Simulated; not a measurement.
# AlH3: field gradients as cell or settings change

How sensitive are the quadrupolar parameters of AlH3 to volume, strain and displaced or swapped atoms? The cell is a structure deposited in the COD.

Program: an electronic-structure code. Level of theory: DFT, PBE, plane-wave PAW, default files, scalar-relativistic. These are calculated values, not measurements.

1 further run of the same task is left out (set aside as unsound or not needed).

### Step 1. The structure to begin with

The structure is orthorhombic, space group Pnnm (No. 58). The conventional cell has a = 5.381 Å, b = 7.356 Å, c = 5.775 Å, α = 90.00°, β = 90.00°, γ = 90.00°. Al (site symmetry 2/m) has 6 H at 1.77 to 1.78 Å as nearest neighbours. Al (site symmetry m) has 6 H at 1.66 to 1.79 Å as nearest neighbours. H (site symmetry 2/m) is surrounded by 2 Al at 1.67 Å. Around H (site symmetry 1) lie 2 Al at 1.78 to 1.79 Å. H (site symmetry m) is surrounded by 2 Al at 1.68 to 1.71 Å. H (site symmetry m) has 2 Al at 1.66 to 1.77 Å as nearest neighbours.

As a file:

```
CELL_PARAMETERS angstrom
5.38062 0.00000 0.00000
0.00000 7.35553 0.00000
0.00000 0.00000 5.77509
ATOMIC_POSITIONS crystal
Al 0.00000 0.00000 0.50000
Al 0.50000 0.50000 0.00000
Al 0.78742 0.08486 0.00000
Al 0.21258 0.91514 0.00000
Al 0.28742 0.41514 0.50000
Al 0.71258 0.58486 0.50000
H 0.00000 0.50000 0.50000
H 0.50000 0.00000 0.00000
H 0.76220 0.07770 0.30880
H 0.23780 0.92230 0.30880
H 0.26220 0.42230 0.19120
H 0.73780 0.57770 0.19120
H 0.23780 0.92230 0.69120
H 0.76220 0.07770 0.69120
H 0.73780 0.57770 0.80880
H 0.26220 0.42230 0.80880
H 0.09360 0.13020 0.00000
H 0.90640 0.86980 0.00000
H 0.59360 0.36980 0.50000
H 0.40640 0.63020 0.50000
H 0.62500 0.27750 0.00000
H 0.37500 0.72250 0.00000
H 0.12500 0.22250 0.50000
H 0.87500 0.77750 0.50000
```

### Step 2. Relaxing the atoms in the given cell

input.yaml reads:

```yaml
crystal:
  lattice:
    - [5.38062, 0.0, 0.0]
    - [0.0, 7.35553, 0.0]
    - [0.0, 0.0, 5.77509]
  atoms:
    - { symbol: Al, position: [0.0, 0.0, 0.5] }
    - { symbol: Al, position: [0.5, 0.5, 0.0] }
    - { symbol: Al, position: [0.78742, 0.08486, 0.0] }
    - { symbol: Al, position: [0.21258, 0.91514, 0.0] }
    - { symbol: Al, position: [0.28742, 0.41514, 0.5] }
    - { symbol: Al, position: [0.71258, 0.58486, 0.5] }
    - { symbol: H, position: [0.0, 0.5, 0.5] }
    - { symbol: H, position: [0.5, 0.0, 0.0] }
    - { symbol: H, position: [0.7622, 0.0777, 0.3088] }
    - { symbol: H, position: [0.2378, 0.9223, 0.3088] }
    - { symbol: H, position: [0.2622, 0.4223, 0.1912] }
    - { symbol: H, position: [0.7378, 0.5777, 0.1912] }
    - { symbol: H, position: [0.2378, 0.9223, 0.6912] }
    - { symbol: H, position: [0.7622, 0.0777, 0.6912] }
    - { symbol: H, position: [0.7378, 0.5777, 0.8088] }
    - { symbol: H, position: [0.2622, 0.4223, 0.8088] }
    - { symbol: H, position: [0.0936, 0.1302, 0.0] }
    - { symbol: H, position: [0.9064, 0.8698, 0.0] }
    - { symbol: H, position: [0.5936, 0.3698, 0.5] }
    - { symbol: H, position: [0.4064, 0.6302, 0.5] }
    - { symbol: H, position: [0.625, 0.2775, 0.0] }
    - { symbol: H, position: [0.375, 0.7225, 0.0] }
    - { symbol: H, position: [0.125, 0.2225, 0.5] }
    - { symbol: H, position: [0.875, 0.7775, 0.5] }
kpoints:
  mp_grid: { grid: [4, 3, 4] }
scf:
  occupations: { method: fermi_dirac, width: 0.02 }
hamiltonian:
  xc: pbe
  pseudopotentials: { kind: paw }
output:
  forces: true
  stress: true
  populations: true
  efg:
    quadrupole_moments_barn: { Al: 0.1466, H: 0.00285783 }
    contact_densities: true
  write_density: true
  write_potential: true
  elf: true
  volumetric_format: npy
relax:
  f_tol: 0.02
  max_steps: 60
```

Command:

```console
$ dft run input.yaml --threads 1 --pin off --max-ram 3072MiB --backend cpu --events-out ev --progress --plain --runs-dir out
```

What it wrote:

```text
[... 1 line left out ...]
Warning: RAYON_NUM_THREADS=1 ignored (pool sized by the plan → 1); use --threads N
Engine: dft, aarch64-unknown-linux-gnu
Pseudopotentials: kind: paw
Pseudopotential: Al, paw, valence charge 3, recommended cutoff 420 eV (normal), Al.paw
Pseudopotential: H, paw, valence charge 1, recommended cutoff 420 eV (normal), H.paw
Functional definition: PBE
  parameter kappa = 0.804
  parameter beta = 0.06672455060314922
  exchange = pbe_x(kappa = kappa, mu = beta*pi^2/3)
  correlation = pbe_c(beta = beta)
Crystal: 24 atoms, lattice volume = 228.563 Å³
Basis set: ecut = 420 eV, 4455 PW (Γ), exchange–correlation on 72×100×80 points (8 copies of the dense FFT grid, shifted against one another)
Bands: 42, of which v1, the nominal top of the filled ones, is band 18 counted from 1 (17 counted from 0)
Symmetry: 8 space group operations
Space group: Pnnm (ITA 58), of the structure as read, at distance tolerance 6.1e-5 Å
k-points: 18 of 48
Non-local potential: Al, projectors of the file, l = 0: 2, l = 1: 2, l = 2: 1
Non-local potential: H, projectors of the file, l = 0: 2, l = 1: 1
PAW form: soft (Blöchl's): semilocal exchange-correlation on the pseudo side does not see the compensation charge
PAW one-centre angular grid: Al, 110 points (default); XC on 64 Gauss nodes
PAW one-centre angular grid: H, 110 points (default); XC on 64 Gauss nodes
Initial density: superposition of atomic densities (neutral atoms: chi_scale 0, normalization atom), corrected by the library's trained network
Initial wavefunctions: pseudopotential atomic-orbital guess
Functional: x = pbe(κ = 0.804, μ = 0.2195149727645171), c = pbe(β = 0.06672455060314922)
SCF iter   1: F=—  HF=-3509.829121 eV  |F-HF|=—  |Δ(HF+E_count)|=         —  Δρ=3.93e-3  dr2=5.97e-2  ethr=1.77e-3  ⟨swp⟩=6.1  Hψ=3911  notcnv=0  defer=151
preconditioner: auto → Resta (q_TF=auto, 2.005 Å⁻¹)  ε∞=2.8  [insulator: Δε(μ)=3.087 eV  Ē_g=10.988 eV  σ=0.020 eV  W_gap=1.00  n_scr=28 (ndim 8)  ℏωp=14.7 eV  f_vac=0.000  D(μ)=0.00/eV (n_scr^D=0)  ε∞_Penn≈2.8]
SCF iter   2: F=—  HF=-3509.812713 eV  |F-HF|=—  |Δ(HF+E_count)|=   1.64e-2  Δρ=1.62e-3  dr2=1.04e-2  ethr=1.66e-4  ⟨swp⟩=2.0  Hψ=997  notcnv=0  defer=324
SCF iter   3: F=—  HF=-3509.810583 eV  |F-HF|=—  |Δ(HF+E_count)|=   2.13e-3  Δρ=4.25e-4  dr2=3.58e-4  ethr=2.90e-5  ⟨swp⟩=2.1  Hψ=762  notcnv=0  defer=327
SCF iter   4: F=—  HF=-3509.810860 eV  |F-HF|=—  |Δ(HF+E_count)|=   2.76e-4  Δρ=6.48e-5  dr2=1.30e-5  ethr=9.95e-7  ⟨swp⟩=2.8  Hψ=770  notcnv=0  defer=327
iter 5 did not close the SCF: its close was put off for the readings that it lacked (scf_convergence_deferred on its scf_iter line)
SCF iter   5: F=-3509.810874 eV  HF=-3509.810873 eV  |F-HF|=1.22e-6  |Δ(HF+E_count)|=   1.31e-5  Δρ=1.39e-5  dr2=7.47e-7  ethr=3.60e-8  ⟨swp⟩=2.2  Hψ=743  notcnv=0  defer=327
SCF iter   6: F=-3509.810874 eV  HF=-3509.810874 eV  |F-HF|=3.46e-8  |Δ(HF+E_count)|=   1.38e-6  Δρ=2.91e-6  dr2=2.26e-8  ethr=2.08e-9  ⟨swp⟩=6.6  Hψ=3191  notcnv=0
SCF 1 converged in 6 iterations: F = -3509.810874 eV  dr2 = 2.26e-8
relax step   1: F+E_penalty+E_count = -3509.81087415 eV  Δ(F+E_penalty+E_count) = +0.000e0 eV  max|allowed force component| = 7.518e-1 eV/Å  Δτ_max = 0.0000 Å  (6 SCF iters, dr2 threshold 1.00e-5 eV, accepted)
[... 10 lines left out ...]
relax step   2: F+E_penalty+E_count = -3510.60184760 eV  Δ(F+E_penalty+E_count) = -7.910e-1 eV  max|allowed force component| = 2.956e-1 eV/Å  Δτ_max = 0.1949 Å  (5 SCF iters, dr2 threshold 3.53e-5 eV, accepted)
[... 15 lines left out ...]
relax step   4: F+E_penalty+E_count = -3510.66675333 eV  Δ(F+E_penalty+E_count) = -1.181e-2 eV  max|allowed force component| = 2.019e-2 eV/Å  Δτ_max = 0.0501 Å  (5 SCF iters, dr2 threshold 4.88e-7 eV, accepted)
[... 7 lines left out ...]
relax step   5: F+E_penalty+E_count = -3510.66711019 eV  Δ(F+E_penalty+E_count) = -3.569e-4 eV  max|allowed force component| = 1.970e-2 eV/Å  Δτ_max = 0.0130 Å  (5 SCF iters, accepted)
NSCF: frozen V_eff on 18 k-points
[... 1 line left out ...]
SCF converged after 5 iterations
Free energy (F): -3510.667110 eV
Harris-Foulkes:  -3510.667110 eV  (|F-HF|=8.13e-9)
Internal energy: -3510.667110 eV  (E = F + TS)
E sigma→0 (E₀):  -3510.667110 eV
Fermi energy:    2.237329 eV
--- Per-component energies (eV) ---
  E_band       = -104.098775
  E_kinetic    = 398.833717
  E_local      = -387.516265  (includes V_loc(G=0)·N_el)
  E_nonlocal   = 85.548134
  E_hartree    = 110.327587
  E_xc         = -404.096856
  E_vxc        = -387.585957  (∫ρ·V_xc dr)
  E_paw        = -2813.801080  (= ΣΔE_a)
  E_vpaw       = -34.010411  (= ΣTr[D̂ρ^β])
  E_aug_tail   = -0.023494  (compensation charges beyond the density's cutoff)
  E_ewald      = -499.938853
  E_smearing   = -0.000000  (= −TS)
  E_closure    = -0.000000  (closes the sum)
  Σ components = -3510.667110   (vs F -3510.667110, Δ=0.00e0)
--- Forces (eV/Å), atoms counted from 1 ---
  atom   1  Al     0.00000000     0.00000000     0.00000000
  atom   2  Al     0.00000000     0.00000000     0.00000000
  atom   3  Al     0.00234510    -0.00932715     0.00000000
  atom   4  Al    -0.00234510     0.00932715     0.00000000
  atom   5  Al     0.00234510     0.00932715     0.00000000
  atom   6  Al    -0.00234510    -0.00932715     0.00000000
  atom   7  H      0.00000000    -0.00000000     0.00000000
  atom   8  H      0.00000000     0.00000000     0.00000000
  atom   9  H      0.00509540    -0.00360061     0.00732481
  atom  10  H     -0.00509540     0.00360061     0.00732481
  atom  11  H      0.00509540     0.00360061    -0.00732481
  atom  12  H     -0.00509540    -0.00360061    -0.00732481
  atom  13  H     -0.00509540     0.00360061    -0.00732481
  atom  14  H      0.00509540    -0.00360061    -0.00732481
  atom  15  H     -0.00509540    -0.00360061     0.00732481
  atom  16  H      0.00509540     0.00360061     0.00732481
  atom  17  H      0.00514270    -0.00621765     0.00000000
  atom  18  H     -0.00514270     0.00621765     0.00000000
  atom  19  H      0.00514270     0.00621765     0.00000000
  atom  20  H     -0.00514270    -0.00621765     0.00000000
  atom  21  H     -0.01209075     0.01970227     0.00000000
  atom  22  H      0.01209075    -0.01970227     0.00000000
  atom  23  H     -0.01209075    -0.01970227     0.00000000
  atom  24  H      0.01209075     0.01970227     0.00000000
  max |Σ_I F_I| component: 6.94e-18 eV/Å
--- Stress (GPa, compression-positive) ---
        1.535745       0.000000       0.000000
        0.000000       1.293571       0.000000
        0.000000       0.000000       0.845914
  P = ⅓ Tr σ = 1.2251 GPa (12.251 kbar)
--- PAW observables at the nuclei: V_zz in 10²¹ V/m², potentials from the cell's mean, atoms counted from 1 ---
  atom   1  Al V_zz =    +0.948150   η = 0.0639   by run symmetry: allowed   C_q = +3.3610 MHz
            electrostatic potential = -1222.440505 V   contact ρ = 10081.631145 e/Å³
  atom   2  Al V_zz =    +0.948150   η = 0.0639   by run symmetry: allowed   C_q = +3.3610 MHz
            electrostatic potential = -1222.440505 V   contact ρ = 10081.631145 e/Å³
  atom   3  Al V_zz =    -0.752521   η = 0.7010   by run symmetry: allowed   C_q = -2.6675 MHz
            electrostatic potential = -1222.737527 V   contact ρ = 10081.343038 e/Å³
  atom   4  Al V_zz =    -0.752521   η = 0.7010   by run symmetry: allowed   C_q = -2.6675 MHz
            electrostatic potential = -1222.737527 V   contact ρ = 10081.343038 e/Å³
  atom   5  Al V_zz =    -0.752521   η = 0.7010   by run symmetry: allowed   C_q = -2.6675 MHz
            electrostatic potential = -1222.737527 V   contact ρ = 10081.343038 e/Å³
  atom   6  Al V_zz =    -0.752521   η = 0.7010   by run symmetry: allowed   C_q = -2.6675 MHz
            electrostatic potential = -1222.737527 V   contact ρ = 10081.343038 e/Å³
  atom   7  H  V_zz =    +1.704211   η = 0.0022   by run symmetry: allowed   C_q = +0.1178 MHz
            electrostatic potential = -38.116403 V   contact ρ = 3.214100 e/Å³
  atom   8  H  V_zz =    +1.704211   η = 0.0022   by run symmetry: allowed   C_q = +0.1178 MHz
            electrostatic potential = -38.116403 V   contact ρ = 3.214100 e/Å³
  atom   9  H  V_zz =    +1.168934   η = 0.2342   by run symmetry: allowed   C_q = +0.0808 MHz
            electrostatic potential = -37.990552 V   contact ρ = 3.093575 e/Å³
  atom  10  H  V_zz =    +1.168934   η = 0.2342   by run symmetry: allowed   C_q = +0.0808 MHz
            electrostatic potential = -37.990552 V   contact ρ = 3.093575 e/Å³
  atom  11  H  V_zz =    +1.168934   η = 0.2342   by run symmetry: allowed   C_q = +0.0808 MHz
            electrostatic potential = -37.990552 V   contact ρ = 3.093575 e/Å³
  atom  12  H  V_zz =    +1.168934   η = 0.2342   by run symmetry: allowed   C_q = +0.0808 MHz
            electrostatic potential = -37.990552 V   contact ρ = 3.093575 e/Å³
  atom  13  H  V_zz =    +1.168934   η = 0.2342   by run symmetry: allowed   C_q = +0.0808 MHz
            electrostatic potential = -37.990552 V   contact ρ = 3.093575 e/Å³
  atom  14  H  V_zz =    +1.168934   η = 0.2342   by run symmetry: allowed   C_q = +0.0808 MHz
            electrostatic potential = -37.990552 V   contact ρ = 3.093575 e/Å³
  atom  15  H  V_zz =    +1.168934   η = 0.2342   by run symmetry: allowed   C_q = +0.0808 MHz
            electrostatic potential = -37.990552 V   contact ρ = 3.093575 e/Å³
  atom  16  H  V_zz =    +1.168934   η = 0.2342   by run symmetry: allowed   C_q = +0.0808 MHz
            electrostatic potential = -37.990552 V   contact ρ = 3.093575 e/Å³
  atom  17  H  V_zz =    -0.606515   η = 0.7987   by run symmetry: allowed   C_q = -0.0419 MHz
            electrostatic potential = -38.067408 V   contact ρ = 3.028934 e/Å³
  atom  18  H  V_zz =    -0.606515   η = 0.7987   by run symmetry: allowed   C_q = -0.0419 MHz
            electrostatic potential = -38.067408 V   contact ρ = 3.028934 e/Å³
  atom  19  H  V_zz =    -0.606515   η = 0.7987   by run symmetry: allowed   C_q = -0.0419 MHz
            electrostatic potential = -38.067408 V   contact ρ = 3.028934 e/Å³
  atom  20  H  V_zz =    -0.606515   η = 0.7987   by run symmetry: allowed   C_q = -0.0419 MHz
            electrostatic potential = -38.067408 V   contact ρ = 3.028934 e/Å³
  atom  21  H  V_zz =    +1.475821   η = 0.0212   by run symmetry: allowed   C_q = +0.1020 MHz
            electrostatic potential = -38.125197 V   contact ρ = 3.131853 e/Å³
  atom  22  H  V_zz =    +1.475821   η = 0.0212   by run symmetry: allowed   C_q = +0.1020 MHz
            electrostatic potential = -38.125197 V   contact ρ = 3.131853 e/Å³
  atom  23  H  V_zz =    +1.475821   η = 0.0212   by run symmetry: allowed   C_q = +0.1020 MHz
            electrostatic potential = -38.125197 V   contact ρ = 3.131853 e/Å³
  atom  24  H  V_zz =    +1.475821   η = 0.0212   by run symmetry: allowed   C_q = +0.1020 MHz
            electrostatic potential = -38.125197 V   contact ρ = 3.131853 e/Å³
--- Band table (eV; the first three rows and the last of 18) ---
[... 4 lines left out ...]
--- Relaxed structure (5 steps of the walk, 5 accepted, 0 SCFs on fresh bases) ---
  F+E_penalty+E_count = -3510.66711019 eV   max|allowed force component| = 1.970e-2 eV/Å
  atoms:
    - { symbol: Al, position: [-1.074673845502815e-19, -1.965327986762802e-19, 0.5] }
    - { symbol: Al, position: [0.5, 0.5, -2.002535574887788e-19] }
    - { symbol: Al, position: [0.7889083061223064, 0.08648606588272428, -2.002535574887788e-19] }
    - { symbol: Al, position: [0.21109169387769344, 0.9135139341172759, -2.002535574887788e-19] }
    - { symbol: Al, position: [0.28890830612230656, 0.41351393411727577, 0.5] }
    - { symbol: Al, position: [0.7110916938776934, 0.5864860658827243, 0.5] }
    - { symbol: H, position: [-1.074673845502815e-19, 0.5, 0.5] }
    - { symbol: H, position: [0.5, -1.965327986762802e-19, -2.002535574887788e-19] }
    - { symbol: H, position: [0.7965613289390299, 0.0861128075181586, 0.2987747658956855] }
    - { symbol: H, position: [0.2034386710609701, 0.9138871924818416, 0.2987747658956855] }
    - { symbol: H, position: [0.2965613289390299, 0.4138871924818414, 0.2012252341043146] }
    - { symbol: H, position: [0.7034386710609701, 0.5861128075181586, 0.2012252341043146] }
    - { symbol: H, position: [0.2034386710609701, 0.9138871924818416, 0.7012252341043147] }
    - { symbol: H, position: [0.7965613289390299, 0.0861128075181586, 0.7012252341043147] }
    - { symbol: H, position: [0.7034386710609701, 0.5861128075181586, 0.7987747658956854] }
    - { symbol: H, position: [0.2965613289390299, 0.4138871924818414, 0.7987747658956854] }
    - { symbol: H, position: [0.10091195883684248, 0.13939295364051602, -2.002535574887788e-19] }
    - { symbol: H, position: [0.8990880411631573, 0.8606070463594842, -2.002535574887788e-19] }
    - { symbol: H, position: [0.6009119588368425, 0.3606070463594841, 0.5] }
    - { symbol: H, position: [0.39908804116315755, 0.6393929536405161, 0.5] }
    - { symbol: H, position: [0.6787451004710993, 0.30249865821129457, -2.002535574887788e-19] }
    - { symbol: H, position: [0.3212548995289006, 0.6975013417887056, -2.002535574887788e-19] }
    - { symbol: H, position: [0.17874510047109943, 0.19750134178870551, 0.5] }
    - { symbol: H, position: [0.8212548995289007, 0.8024986582112945, 0.5] }
--- Löwdin populations: 24 sites ---
  site symbol       q [e]
     0     Al      2.2371
     1     Al      2.2371
     2     Al      2.2815
     3     Al      2.2815
     4     Al      2.2815
     5     Al      2.2815
     6      H      1.2674
     7      H      1.2674
     8      H      1.2148
     9      H      1.2148
    10      H      1.2148
    11      H      1.2148
    12      H      1.2148
    13      H      1.2148
    14      H      1.2148
    15      H      1.2148
    16      H      1.1797
    17      H      1.1797
    18      H      1.1797
    19      H      1.1797
    20      H      1.2512
    21      H      1.2512
    22      H      1.2512
    23      H      1.2512
  spilling = 0.011758 (of n_electrons = 36.000000)
```

Wall time 46 s (1 thread of an Arm CPU, shared host); peak memory 0.49 GiB.

The steps of the relaxation:

```tsv
step	energy change (eV)	largest force component (eV/Å)
1	0.0000	0.752
2	-0.7910	0.296
3	-0.8441	0.081
4	-0.8559	0.020
5	-0.8562	0.020
```

Largest displacement: 0.343 Å (atom 23 and its like, H); mean 0.140 Å.

State: gap on the mesh 3.27 eV, largest force 0.023 eV/Å, pressure 1.2 GPa.

Site by site (atoms counted from 1):

| site | atoms | first shell | V_zz (10²¹ V/m²) | η | C_Q (MHz) |
| --- | --- | --- | --- | --- | --- |
| Al1 | 1, 2 | 6 H at 1.72–1.74 Å | 0.95 | 0.06 | 3.36 (²⁷Al) |
| Al3 | 3, 4, 5, 6 | 6 H at 1.68–1.76 Å | -0.75 | 0.70 | -2.67 (²⁷Al) |
| H7 | 7, 8 | 2 Al at 1.68 Å, angle 180° | 1.70 | 0.00 | 0.118 (²H) |
| H9 | 9, 10, 11, 12, … | 2 Al at 1.72–1.73 Å, angle 134°; also 1 Al at 3.09 Å | 1.17 | 0.23 | 0.081 (²H) |
| H17 | 17, 18, 19, 20 | 2 Al at 1.72–1.76 Å, angle 97°; also 2 Al at 3.11 Å | -0.61 | 0.80 | -0.042 (²H) |
| H21 | 21, 22, 23, 24 | 2 Al at 1.70–1.74 Å, angle 167° | 1.48 | 0.02 | 0.102 (²H) |

V_zz is the principal component of the electric field gradient with the largest magnitude, η = (V_xx − V_yy)/V_zz and C_Q = eQV_zz/h. Nuclear quadrupole moments: year-2017 set (Pyykkö).

Direction of the V_zz axis (Cartesian unit vector):

```tsv
site	atom	x	y	z
Al1	1	0.34	0.94	0.00
Al3	3	0.98	-0.19	0.00
H7	7	0.92	-0.38	0.00
H9	9	0.37	-0.20	0.91
H17	17	0.00	0.00	1.00
H21	21	-0.45	0.89	0.00
```

Density in a lattice plane of the grid's cell (edges 5.38 and 7.36 Å, at 0.500 of the third edge), which holds Al and H.

Ten even steps from '0' (0.01 e/Å³) to '9' (1.78 e/Å³):
```
000100000000000000
000000000000001111
000000000000013431
000000000000026841
000000000000124421
000000122110012110
000001386310000000
100001355310000011
431101222210000123
952100111111100125
432100001222210113
111000001355310000
000000001368310000
001121001122100000
012442100000000000
014862000000000000
013431000000000000
011110000000000000
000000000000000100
000000000000000000
```
Columns run along the first of these edges and rows up along the second, over one cell in 18 and 20 even steps from the bottom left corner. Atoms in the plane (fractional): Al at (1.00, 1.00), Al at (0.29, 0.41), Al at (0.71, 0.59), H at (1.00, 0.50), H at (0.60, 0.36), H at (0.40, 0.64), H at (0.18, 0.20), H at (0.82, 0.80).

ELF in the same plane.

Ten even steps from '0' (0.00) to '9' (1.00):
```
001321000000012320
112321000001368896
421110000003899999
510000011103899999
400001588522799998
100028999962379974
210049999993001322
885238999981000167
999426999741000699
999711455455411799
999600014799962499
876100018999983258
222310039999994001
147997326999982000
489999722588510000
599999830111000001
499999830000001112
169886310000012321
002321000000012310
100121000000012100
```
Columns run along the first of these edges and rows up along the second, over one cell in 18 and 20 even steps from the bottom left corner. Atoms in the plane (fractional): Al at (1.00, 1.00), Al at (0.29, 0.41), Al at (0.71, 0.59), H at (1.00, 0.50), H at (0.60, 0.36), H at (0.40, 0.64), H at (0.18, 0.20), H at (0.82, 0.80).

Both are smooth fields of the valence electrons: close to the nuclei they are not physical.

Maxima of ELF outside the ion cores: 1.00 at H.

[end of part 1 of 3]
